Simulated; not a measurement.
# Mg: response to strain

Mg is deformed so: equal xx and yy strain of +3 %. What stress and forces result, by LAPW, PAW and all-electron datasets made for the crystal?

Computed with an electronic-structure code (DFT LDA, scalar-relativistic, unless a step's input says otherwise).

## (1) The system as given

The structure is cubic, space group Fm-3m (No. 225). Conventional cell: a = 4.489 Å, b = 4.489 Å, c = 4.489 Å, α = 90.00°, β = 90.00°, γ = 90.00°. Mg (site symmetry m-3m) has 12 Mg at 3.17 Å as nearest neighbours.

As a file:

```cif
data_structure
_symmetry_space_group_name_H-M 'Fm-3m'
_symmetry_Int_Tables_number 225
_cell_length_a 4.4885
_cell_length_b 4.4885
_cell_length_c 4.4885
_cell_angle_alpha 90.000
_cell_angle_beta 90.000
_cell_angle_gamma 90.000
_cell_volume 90.43
loop_
_atom_site_label
_atom_site_type_symbol
_atom_site_symmetry_multiplicity
_atom_site_Wyckoff_symbol
_atom_site_fract_x
_atom_site_fract_y
_atom_site_fract_z
_atom_site_occupancy
Mg1 Mg 4 a 0.00000 0.00000 0.00000 1
```

The file gives the conventional cell by its symmetry; the runs use the cell typed in the input.

## (2) The deformed structure

Space group Fm-3m before, I4/mmm after.

## (3) Full-potential LAPW

The input, input.yaml:

```yaml
crystal:
  lattice:
    - [0.0, 2.31158368, 2.244256]
    - [2.31158368, 0.0, 2.244256]
    - [2.31158368, 2.31158368, 0.0]
  atoms:
    - { symbol: Mg, position: [0.0, 0.0, 0.0] }
kpoints:
  mp_grid: { grid: [16, 16, 16] }
  band_path:
    path:
      - [0.0, 0.0, 0.0]
      - [0.0, 0.5, 0.5]
      - [0.25, 0.75, 0.5]
      - [0.0, 0.5, 0.0]
      - [0.0, 0.0, 0.0]
      - [0.5, 0.5, 0.0]
      - [0.3826125, 0.6173875, 0.0]
      - [-0.3826125, 0.3826125, 0.0]
      - [0.0, 0.0, 0.0]
    npoints: 5
scf:
  occupations: { method: fermi_dirac, width: 0.03 }
hamiltonian:
  xc: lda
  pseudopotentials: { kind: all_electron, lapw: { basis_error: 0.001 } }
output:
  forces: true
  stress: true
  eigenvalues: true
```

On the command line:

```
> dft run input.yaml --threads 1 --pin off --max-ram 3072MiB --backend cpu --events-out ev --progress --plain --runs-dir out
```

Standard output, cut to the lines that bear on the results:

```text
LAPW: plane waves up to 5.170 Å⁻¹, error target 1.0e-3 eV per atom; small_component_spin mean_spin; Mg in spheres of 1.611 Å, 10 of its electrons in bands, Dirac shells []
[...]
Pseudopotentials: kind: all_electron
Pseudopotential: Mg, LAPW, valence charge 10, Koelling and Harmon's equation, gaussian nucleus
Functional definition: SPW92
[...]
Crystal: 1 atoms, lattice volume = 23.984 Å³
Basis set: ecut = 101.85298671958373 eV, 59 PW (Γ), exchange–correlation at level 2
Bands: 9, of which v1, the nominal top of the filled ones, is band 5 counted from 1 (4 counted from 0)
Symmetry: 16 space group operations
Space group: I4/mmm (ITA 139), of the structure as read, at distance tolerance 2.9e-5 Å
k-points: 349 of 4096
[...]
SCF iter   1: F=—  HF=-5429.216620 eV  |F-HF|=—  |Δ(HF+E_count)|=         —  Δρ=6.64e-3  dr2=8.85e-3  ethr=8.87e-5  ⟨swp⟩=3.3  Hψ=25031  notcnv=0
[...]
SCF iter   5: F=-5429.205694 eV  HF=-5429.205694 eV  |F-HF|=3.45e-10  |Δ(HF+E_count)|=   1.23e-7  Δρ=2.05e-6  dr2=9.27e-10  ethr=7.48e-9  ⟨swp⟩=2.0  Hψ=9065  notcnv=0
[...]
NSCF: frozen V_eff on 41 k-points
SCF converged after 5 iterations
Free energy (F): -5429.205694 eV
[...]
E sigma→0 (E₀):  -5429.205112 eV
Entropy (-TS):   -0.001165 eV (-1.165 meV/atom)
Fermi energy:    4.856914 eV
[...]
--- Forces (eV/Å), atoms counted from 1 ---
  atom   1  Mg    -0.00000000    -0.00000000    -0.00000000
[...]
--- Stress (GPa, compression-positive) ---
       -3.054175       0.000000       0.000000
        0.000000      -3.054175       0.000000
        0.000000       0.000000      -3.141728
  P = ⅓ Tr σ = -3.0834 GPa (-30.834 kbar)
--- Band table (eV; the first three rows and the last of 349) ---
  k-point 0: bands = ["-70.5195", "-37.9258", "-37.9232", "-37.9232", "-1.8637", "16.8401", "16.8401", "17.0508", "18.4276"]
[...]
```

It took 7 s on 1 thread of Arm Neoverse V2, shared host; peak memory 0.26 GiB.

In short: pressure -3.08 GPa; no gap.

## (4) Frozen-core PAW

The input, input.yaml:

```yaml
crystal:
  lattice:
    - [0.0, 2.31158368, 2.244256]
    - [2.31158368, 0.0, 2.244256]
    - [2.31158368, 2.31158368, 0.0]
  atoms:
    - { symbol: Mg, position: [0.0, 0.0, 0.0] }
kpoints:
  mp_grid: { grid: [16, 16, 16] }
scf:
  occupations: { method: fermi_dirac, width: 0.03 }
hamiltonian:
  xc: lda
  pseudopotentials: { kind: paw }
output:
  forces: true
  stress: true
  eigenvalues: true
  efg: { contact_densities: true }
```

On the command line:

```
> dft run input.yaml --threads 1 --pin off --max-ram 3072MiB --backend cpu --events-out ev --progress --plain --runs-dir out
```

Standard output, cut to the lines that bear on the results:

```text
[...]
Pseudopotentials: kind: paw
Pseudopotential: Mg, paw, valence charge 10, recommended cutoff 420 eV (normal)
[... 1 set-up line as earlier in the session ...]
[...]
Crystal: 1 atoms, lattice volume = 23.984 Å³
Basis set: ecut = 420 eV, 499 PW (Γ)
Bands: 9, of which v1, the nominal top of the filled ones, is band 5 counted from 1 (4 counted from 0)
[... 2 set-up lines as earlier in the session ...]
k-points: 349 of 4096
[...]
SCF iter   1: F=—  HF=-1901.569175 eV  |F-HF|=—  |Δ(HF+E_count)|=         —  Δρ=5.96e-3  dr2=2.93e-3  ethr=1.77e-3  ⟨swp⟩=6.0  Hψ=23196  notcnv=0
[...]
SCF iter   6: F=-1901.565754 eV  HF=-1901.565754 eV  |F-HF|=3.64e-12  |Δ(HF+E_count)|=  6.96e-10  Δρ=1.88e-7  dr2=3.36e-12  ethr=1.96e-11  ⟨swp⟩=1.9  Hψ=8074  notcnv=0
[...]
SCF converged after 6 iterations
Free energy (F): -1901.565754 eV
[...]
E sigma→0 (E₀):  -1901.565172 eV
Entropy (-TS):   -0.001165 eV (-1.165 meV/atom)
Fermi energy:    5.095196 eV
[...]
--- Forces (eV/Å), atoms counted from 1 ---
  atom   1  Mg     0.00000000     0.00000000     0.00000000
[...]
--- Stress (GPa, compression-positive) ---
       -3.079254       0.000000       0.000000
        0.000000      -3.079254       0.000000
        0.000000       0.000000      -3.166304
  P = ⅓ Tr σ = -3.1083 GPa (-31.083 kbar)
--- PAW observables at the nuclei: V_zz in 10²¹ V/m², potentials from the cell's mean, atoms counted from 1 ---
  atom   1  Mg V_zz =    +0.105167   η = 0.0000   by run symmetry: allowed
            electrostatic potential = -1097.434190 V   contact ρ = 7718.491994 e/Å³
--- Band table (eV; the first three rows and the last of 349) ---
  k-point 0: bands = ["-70.2884", "-37.7026", "-37.6999", "-37.6999", "-1.6241", "17.0655", "17.0655", "17.2764", "18.6529"]
[...]
```

Run time: 3.8 s. Hardware: 1 thread of Arm Neoverse V2, shared host; peak memory 0.34 GiB.

Result: pressure -3.11 GPa; no gap; Vzz Mg 0.11 (η = 0.00) (10²¹ V/m²).

## (5) Datasets made for this crystal

Changes to input.yaml since step 4:

```diff
@@ -13,3 +13,3 @@
   xc: lda
-  pseudopotentials: { kind: paw }
+  pseudopotentials: { kind: all_electron, datasets: crystal }
 output:
```

On the command line:

```
> dft run input.yaml --threads 1 --pin off --max-ram 3072MiB --backend cpu --events-out ev --progress --plain --runs-dir out
```

Standard output, cut to the lines that bear on the results:

```text
[...]
[... 1 set-up line as earlier in the session ...]
Pseudopotential: Mg, paw, valence charge 2, recommended cutoff 100 eV (normal), Koelling and Harmon's equation, gaussian nucleus
[... 1 set-up line as earlier in the session ...]
[...]
Crystal: 1 atoms, lattice volume = 23.984 Å³
Basis set: ecut = 100 eV, 59 PW (Γ)
Bands: 5, of which v1, the nominal top of the filled ones, is band 1 counted from 1 (0 counted from 0)
[... 2 set-up lines as earlier in the session ...]
k-points: 349 of 4096
[...]
SCF iter   1: F=—  HF=-5429.220564 eV  |F-HF|=—  |Δ(HF+E_count)|=         —  Δρ=1.16e-2  dr2=4.09e-2  ethr=1.98e-3  ⟨swp⟩=3.1  Hψ=10951  notcnv=0
[...]
SCF iter   5: F=-5429.205917 eV  HF=-5429.205917 eV  |F-HF|=5.24e-9  |Δ(HF+E_count)|=   8.59e-7  Δρ=3.36e-6  dr2=2.72e-9  ethr=1.83e-8  ⟨swp⟩=2.0  Hψ=2119  notcnv=0  defer=3
[...]
Past the cutoffs: a stress includes 0.0005 GPa for waves and charges beyond them, in addition to the slope of what the spheres take
In the spheres:  the bands' charges fall short by 3.6e-7 e at most (sound up to 1e-3)
Fermi energy:    4.856911 eV
[...]
  The terms above E_closure are by the made datasets' own strengths, without shells solved beside the bands.
--- Forces (eV/Å), atoms counted from 1 ---
  atom   1  Mg     0.00000000    -0.00000000     0.00000000
[...]
--- Stress (GPa, compression-positive) ---
       -3.058190       0.000000       0.000000
        0.000000      -3.058190       0.000000
        0.000000       0.000000      -3.145291
  P = ⅓ Tr σ = -3.0872 GPa (-30.872 kbar)
--- PAW observables at the nuclei: V_zz in 10²¹ V/m², potentials from the cell's mean, atoms counted from 1 ---
  atom   1  Mg V_zz =    +0.108735   η = 0.0000   by run symmetry: allowed
            electrostatic potential = -1095.486182 V   contact ρ = 7722.778494 e/Å³
--- Band table (eV; the first three rows and the last of 349) ---
  k-point 0: bands = ["-1.8638", "16.8403", "16.8403"]
[...]
```

Run time: 3.4 s. Hardware: 1 thread of Arm Neoverse V2, shared host; peak memory 0.26 GiB.

Read from it: pressure -3.09 GPa; no gap; Vzz Mg 0.11 (η = 0.00) (10²¹ V/m²).

## (6) Stress and forces compared

Stress (GPa, compression positive):

```tsv
method	xx	yy	zz	yz	xz	xy
LAPW	-3.05	-3.05	-3.14	0.00	0.00	0.00
PAW	-3.08	-3.08	-3.17	0.00	0.00	0.00
crystal datasets	-3.06	-3.06	-3.15	0.00	0.00	0.00
```

| method | pressure (GPa) | Vzz Mg (10²¹ V/m²) | SCF cycles, all passes |
| --- | --- | --- | --- |
| LAPW | -3.08 | – | 5 |
| PAW | -3.11 | 0.11 | 6 |
| crystal datasets | -3.09 | 0.11 | 5 |

## (7) Outcome

| quantity | value |
| --- | --- |
| pressure | LAPW -3.08, PAW -3.11, crystal datasets -3.09 GPa |
| largest shear or deviatoric stress (LAPW) | 0.06 GPa |

**Reading.** The largest part of the stress beyond the pressure is 0.06 GPa in size, in the zz component. No run of the undeformed cell stands beside it, so the pressure holds what the given cell had before the change. PAW: stress within 0.03 GPa of LAPW. Crystal datasets: stress within 0.01 GPa of LAPW.
